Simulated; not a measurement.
# C2H5BrSi: one molecule under many settings, part 2 of 2

Gaussian basis; the settings change from run to run.

### 6 wB97M-V/def2-mTZVP

This run has density fitting with cc-pVTZ-jkfit.

Input file in.yaml:

```yaml
crystal:
  periodic: [false, false, false]
  atoms:
    - {symbol: C, position_ang: [0.085148, 0.945053, -0.004187]}
    - {symbol: C, position_ang: [-0.334398, -0.397674, 0.566231]}
    - {symbol: Si, position_ang: [0.006286, -2.061614, -0.269122]}
    - {symbol: Br, position_ang: [1.086338, -1.428747, -2.153577]}
    - {symbol: H, position_ang: [-0.360495, 1.113697, -0.986263]}
    - {symbol: H, position_ang: [-0.215826, 1.769383, 0.647656]}
    - {symbol: H, position_ang: [1.167645, 0.998142, -0.134467]}
    - {symbol: H, position_ang: [0.077748, -0.548463, 1.578762]}
    - {symbol: H, position_ang: [-1.424047, -0.436077, 0.737866]}
basis:
  gaussian: {orbitals: def2-mTZVP, fitting: {mean_field: cc-pVTZ-jkfit}}
hamiltonian: {xc: {name: wB97M-V}}
```

On the command line:

```sh
$ dft run in.yaml --threads 4 --pin off --events-out ev --progress --plain --max-ram 10444MiB
```

The program printed:

```text
Functional definition: wB97M-V
  name "wB97M-V"
  cite "Mardirossian & Head-Gordon, J. Chem. Phys. 144, 214110 (2016) doi:10.1063/1.4952647"
  cite "Becke, J. Chem. Phys. 107, 8554 (1997) doi:10.1063/1.475007"
  cite "Vydrov & Van Voorhis, J. Chem. Phys. 133, 244103 (2010) doi:10.1063/1.3521275"
  # Of w^i u^j: cxij and so on, Table III.
  parameter omega = 0.3/bohr
  parameter cx = 0.15
  parameter cx01 = 1.007
  parameter cx10 = 0.259
  parameter css00 = 0.443
  parameter css04 = -1.437
  parameter css10 = -4.535
  parameter css20 = -3.390
  parameter css43 = 4.278
  parameter cos00 = 1.000
  parameter cos10 = 1.358
  parameter cos20 = 2.924
  parameter cos21 = -8.812
  parameter cos60 = -1.390
  parameter cos61 = 9.142
  parameter b = 6.0
  parameter c = 0.01
  gx(w, u) = 1 - cx + cx01*u + cx10*w
  gss(w, u) = css00 + css04*u^4 + css10*w + css20*w^2 + css43*w^4*u^3
  gos(w, u) = cos00 + cos10*w + (cos20 + cos21*u)*w^2 + (cos60 + cos61*u)*w^6
  exchange = spin_sum(e_x_unif_sr(omega)*gx(b97_w, b97_u_x)) + cx*exact_x_sr(omega) + exact_x_lr(omega)
  correlation = spin_sum(e_c_pw_mod_same_spin*gss(b97_w, b97_u_same))
      + integral(e_c_pw_mod_opposite_spin*gos(b97_w_opposite, b97_u_opposite)) + vv10(b, c)
636 factors; integrals over basis functions are off by at most 2.2e-1 eV
636 factors; integrals over basis functions are off by at most 1.3e-6 eV
mean field evaluation 1: about -80069.5896 eV, gradient 4.6e1 eV
mean field evaluation 2: about -80070.9752 eV, gradient 3.9e1 eV
mean field evaluation 4: about -80074.5788 eV, gradient 1.0e0 eV
mean field evaluation 8: about -80074.5909 eV, gradient 2.5e-2 eV
mean field -80074.59094542 eV, -2942.6869407369 hartree, gradient 5.7e-5 eV, S^2 0.000000; 0 other end points of the search recorded, 0 dependent functions left out
reference -80074.59098967 eV, -2942.6869423631 hartree; 33, 33 occupied and 78, 78 virtual orbitals, 636 factors
Total energy: -80074.59098967 eV, -2942.6869423631 hartree
```

It took 1.6 s on 4 threads of Intel Xeon 6975P-C, shared host.

### 7 B3LYP/cc-pVTZ

This run has D3(BJ) dispersion.

in.yaml: that of step 6 with these lines changed.

```diff
@@ -13,3 +13,4 @@
 basis:
-  gaussian: {orbitals: def2-mTZVP, fitting: {mean_field: cc-pVTZ-jkfit}}
-hamiltonian: {xc: {name: wB97M-V}}
+  gaussian: {orbitals: cc-pVTZ}
+hamiltonian: {xc: {name: B3LYP}, dispersion: d3bj}
+output: {forces: true}
```

Launched as before.

The program printed:

```text
Functional definition: B3LYP
  name "B3LYP"
  cite "Stephens, Devlin, Chabalowski & Frisch, J. Phys. Chem. 98, 11623 (1994) doi:10.1021/j100096a001"
  cite "Becke, Phys. Rev. A 38, 3098 (1988) doi:10.1103/PhysRevA.38.3098"
  cite "Lee, Yang & Parr, Phys. Rev. B 37, 785 (1988) doi:10.1103/PhysRevB.37.785"
  cite "Vosko, Wilk & Nusair, Can. J. Phys. 58, 1200 (1980) doi:10.1139/p80-159"
  parameter a0 = 0.2
  parameter ax = 0.72
  parameter ac = 0.81
  exchange = (1 - a0 - ax)*slater_x + ax*b88_x + a0*exact_x
  correlation = (1 - ac)*vwn_rpa_c + ac*lyp_c
1316 factors; their error is unknown
mean field evaluation 1: about -80073.8126 eV, gradient 6.3e1 eV
mean field evaluation 2: about -80059.3328 eV, gradient 9.3e1 eV
mean field evaluation 4: about -80083.2764 eV, gradient 4.5e0 eV
mean field evaluation 8: about -80083.5154 eV, gradient 3.4e-1 eV
mean field evaluation 16: about -80083.5156 eV, gradient 5.9e-5 eV
mean field -80083.51555158 eV, -2943.0149139640 hartree, gradient 5.9e-5 eV, S^2 0.000000; 0 other end points of the search recorded, 0 dependent functions left out
the calculation of the forces begins
reference -80083.51580983 eV, -2943.0149234547 hartree; 33, 33 occupied and 174, 174 virtual orbitals, 1316 factors
Total energy: -80083.93504609 eV, -2943.0303301031 hartree
Atom 0 at     0.085148     0.945053    -0.004187 Å, force     0.061728     0.226027    -0.080962 eV/Å
Atom 1 at    -0.334398    -0.397674     0.566231 Å, force    -0.144305    -0.033758     0.252497 eV/Å
Atom 2 at     0.006286    -2.061614    -0.269122 Å, force    -0.107516    -0.280770     0.160002 eV/Å
Atom 3 at     1.086338    -1.428747    -2.153577 Å, force     0.169680     0.068019    -0.300167 eV/Å
Atom 4 at    -0.360495     1.113697    -0.986263 Å, force     0.028404    -0.004920     0.061626 eV/Å
Atom 5 at    -0.215826     1.769383     0.647656 Å, force     0.019207    -0.038516    -0.039593 eV/Å
Atom 6 at     1.167645     0.998142    -0.134467 Å, force    -0.067199     0.002421     0.008499 eV/Å
Atom 7 at     0.077748    -0.548463     1.578762 Å, force    -0.020992     0.033565    -0.054019 eV/Å
Atom 8 at    -1.424047    -0.436077     0.737866 Å, force     0.060993     0.027931    -0.007882 eV/Å
Dipole moment:    -0.168327     0.194069     0.331815 e Å
```

Run time: 1.9 s. Hardware: 4 threads of Intel Xeon 6975P-C, shared host; peak memory 0.6 GiB.

Largest force 0.351 eV/Å, dipole 2.02 D.

### 8 B97/pcseg-2

Options: density fitting with cc-pVTZ-jkfit.

in.yaml: that of step 7 with these lines changed.

```diff
@@ -13,4 +13,3 @@
 basis:
-  gaussian: {orbitals: cc-pVTZ}
-hamiltonian: {xc: {name: B3LYP}, dispersion: d3bj}
-output: {forces: true}
+  gaussian: {orbitals: pcseg-2, fitting: {mean_field: cc-pVTZ-jkfit}}
+hamiltonian: {xc: {name: B97}}
```

The command is unchanged.

The program printed:

```text
Functional definition: B97
  name "B97"
  cite "Becke, J. Chem. Phys. 107, 8554 (1997) doi:10.1063/1.475007"
  parameter cx = 0.1943
  parameter cx0 = 0.8094
  parameter cx1 = 0.5073
  parameter cx2 = 0.7481
  parameter css0 = 0.1737
  parameter css1 = 2.3487
  parameter css2 = -2.4868
  parameter cos0 = 0.9454
  parameter cos1 = 0.7471
  parameter cos2 = -4.5961
  exchange = spin_sum(e_x_unif_s*poly(b97_u_x, cx0, cx1, cx2)) + cx*exact_x
  correlation = spin_sum(e_c_pw_same_spin*poly(b97_u_same, css0, css1, css2))
      + integral(e_c_pw_opposite_spin*poly(b97_u_opposite, cos0, cos1, cos2))
636 factors; integrals over basis functions are off by at most 8.3e-1 eV
mean field evaluation 1: about -80066.6762 eV, gradient 6.5e1 eV
mean field evaluation 2: about -80049.6309 eV, gradient 9.8e1 eV
mean field evaluation 4: about -80076.9417 eV, gradient 4.8e0 eV
mean field evaluation 8: about -80076.9976 eV, gradient 1.4e-1 eV
mean field evaluation 16: about -80076.9976 eV, gradient 3.6e-5 eV
mean field -80076.99760719 eV, -2942.7753839258 hartree, gradient 3.6e-5 eV, S^2 0.000000; 0 other end points of the search recorded, 0 dependent functions left out
reference -80076.99763548 eV, -2942.7753849655 hartree; 33, 33 occupied and 174, 174 virtual orbitals, 636 factors
Total energy: -80076.99763548 eV, -2942.7753849655 hartree
```

It took 2 s on 4 threads of Intel Xeon 6975P-C, shared host.

### 9 B2GP-PLYP/def2-SVPD

This run has charge -1, multiplicity 2, the search for lower states set to off.

in.yaml: that of step 8 with these lines changed.

```diff
@@ -13,3 +13,7 @@
 basis:
-  gaussian: {orbitals: pcseg-2, fitting: {mean_field: cc-pVTZ-jkfit}}
-hamiltonian: {xc: {name: B97}}
+  gaussian: {orbitals: def2-SVPD}
+total_charge: -1
+magnetization: {spin_polarized: true, initial_magnetization: 1}
+hamiltonian: {xc: {name: B2GP-PLYP}}
+scf: {lower_state_search: off}
+output: {forces: true}
```

The command is unchanged.

The program printed:

```text
Functional definition: B2GP-PLYP
  name "B2GP-PLYP"
  cite "Karton, Tarnopolsky, Lamère, Schatz & Martin, J. Phys. Chem. A 112, 12868 (2008) doi:10.1021/jp801805p"
  cite "Becke, Phys. Rev. A 38, 3098 (1988) doi:10.1103/PhysRevA.38.3098"
  cite "Lee, Yang & Parr, Phys. Rev. B 37, 785 (1988) doi:10.1103/PhysRevB.37.785"
  parameter a = 0.65
  parameter c = 0.36
  exchange = (1 - a)*b88_x + a*exact_x
  correlation = (1 - c)*lyp_c + c*(mp2_os + mp2_ss)
these checks for a lower state are left out or cut short: starts, cluster_reference, orbital_swaps, neighbouring_geometries, increment
1422 factors; integrals over basis functions are off by at most 1.1e-3 eV
mean field evaluation 1: about -80037.3603 eV, gradient 1.4e1 eV
mean field evaluation 2: about -80037.3615 eV, gradient 1.4e1 eV
mean field evaluation 4: about -80038.5192 eV, gradient 2.0e0 eV
mean field evaluation 8: about -80038.5524 eV, gradient 8.5e-2 eV
mean field evaluation 16: about -80038.5526 eV, gradient 6.4e-4 eV
mean field -80038.55259954 eV, -2941.3625559536 hartree, gradient 5.2e-6 eV, S^2 0.767899; 0 other end points of the search recorded, 0 dependent functions left out
16 core orbitals not correlated: weight in the atoms' cores, before any rotation towards them, 1.000 or more for the frozen orbitals, at most 0.000 for the correlated occupied ones
reference -80038.55272344 eV, -2941.3625605070 hartree; 18, 17 occupied and 111, 112 virtual orbitals, 1422 factors
second order -19.89799603 eV of doubles, -0.00000000 eV of singles
the calculation of the forces begins
Total energy: -80045.71600201 eV, -2941.6258061390 hartree
Atom 0 at     0.085148     0.945053    -0.004187 Å, force    -0.072905    -0.064224     0.125872 eV/Å
Atom 1 at    -0.334398    -0.397674     0.566231 Å, force    -0.391209     0.528568     0.741515 eV/Å
Atom 2 at     0.006286    -2.061614    -0.269122 Å, force    -0.611428    -1.915180     0.885786 eV/Å
Atom 3 at     1.086338    -1.428747    -2.153577 Å, force     0.952991     0.589125    -1.662904 eV/Å
Atom 4 at    -0.360495     1.113697    -0.986263 Å, force    -0.067162     0.015577    -0.201308 eV/Å
Atom 5 at    -0.215826     1.769383     0.647656 Å, force    -0.061008     0.297568     0.149548 eV/Å
Atom 6 at     1.167645     0.998142    -0.134467 Å, force     0.208650    -0.005008    -0.048077 eV/Å
Atom 7 at     0.077748    -0.548463     1.578762 Å, force     0.134182     0.263675     0.067364 eV/Å
Atom 8 at    -1.424047    -0.436077     0.737866 Å, force    -0.092111     0.289899    -0.057795 eV/Å
Dipole moment:     0.184884     0.752206    -0.238596 e Å
Checks for a lower state left out: starts, cluster_reference, orbital_swaps, neighbouring_geometries, increment
```

Run time: 7 s. Hardware: 4 threads of Intel Xeon 6975P-C, shared host; peak memory 0.89 GiB.

Largest force 2.197 eV/Å, ⟨S²⟩ 0.768.

### 10 SVWN5/def2-SVPD

This run has relativity set to none.

in.yaml: that of step 9 with these lines changed.

```diff
@@ -14,6 +14,2 @@
   gaussian: {orbitals: def2-SVPD}
-total_charge: -1
-magnetization: {spin_polarized: true, initial_magnetization: 1}
-hamiltonian: {xc: {name: B2GP-PLYP}}
-scf: {lower_state_search: off}
-output: {forces: true}
+hamiltonian: {xc: {name: SVWN5}, pseudopotentials: {relativity: none}}
```

The command is unchanged.

The program printed:

```text
Functional definition: SVWN5
  name "SVWN5"
  cite "Dirac, Proc. Camb. Phil. Soc. 26, 376 (1930) doi:10.1017/S0305004100016108"
  cite "Slater, Phys. Rev. 81, 385 (1951) doi:10.1103/PhysRev.81.385"
  cite "Vosko, Wilk & Nusair, Can. J. Phys. 58, 1200 (1980) doi:10.1139/p80-159"
  exchange = slater_x
  correlation = vwn5_c
1325 factors; their error is unknown
mean field evaluation 1: about -79907.8576 eV, gradient 6.7e1 eV
mean field evaluation 2: about -79828.7350 eV, gradient 1.5e2 eV
mean field evaluation 4: about -79918.8394 eV, gradient 9.3e0 eV
mean field evaluation 8: about -79919.1112 eV, gradient 1.2e-1 eV
mean field evaluation 16: about -79919.0557 eV, gradient 4.2e-4 eV
mean field -79919.05565632 eV, -2936.9711242882 hartree, gradient 4.1e-5 eV, S^2 0.000000; 0 other end points of the search recorded, 0 dependent functions left out
reference -79919.05570307 eV, -2936.9711260063 hartree; 33, 33 occupied and 112, 112 virtual orbitals, 1325 factors
Total energy: -79919.05570307 eV, -2936.9711260063 hartree
```

Wall time 0.45 s (4 threads of Intel Xeon 6975P-C, shared host).

### 11 The runs in one table

```tsv
level	charge	multiplicity	geometry	functions	energy (eV)	time
CCSD(T)/aug-cc-pVDZ	0	1	relaxed	154	-80017.256	6 s
B97M-V/STO-3G	0	1	shaken, point charge	42	-79190.441	1 s
revPBE/def2-mTZVPP	-1	2	relaxed	126	-80072.683	1 s
r2SCAN/cc-pVTZ	0	1	shaken	207	-80079.223	1.8 s
wB97M-V/def2-mTZVP	0	1	relaxed	111	-80074.591	1.6 s
B3LYP/cc-pVTZ	0	1	relaxed	207	-80083.935	1.9 s
B97/pcseg-2	0	1	relaxed	207	-80076.998	2 s
B2GP-PLYP/def2-SVPD	-1	2	relaxed	145	-80045.716	7 s
SVWN5/def2-SVPD	0	1	relaxed	145	-79919.056	0.45 s
```

### 12 Outcome

The summary covers parts 1 to 2.

| quantity | value |
| --- | --- |
| runs | 9 |
| quickest | SVWN5/def2-SVPD, 0.45 s |
| slowest | B2GP-PLYP/def2-SVPD, 7 s |
| spread of total energies, same state and geometry | 164.9 eV |

**Reading.** B2GP-PLYP/def2-SVPD took 16 times as long as SVWN5/def2-SVPD. The jobs differ in tasks and options as well as level. The totals spread over 165 eV; they can't be compared across methods or bases. At the PBE0-D4/def2-TZVP geometry and in the same state, the sound runs without point charges leave forces up to 0.35 eV/Å (B3LYP/cc-pVTZ).
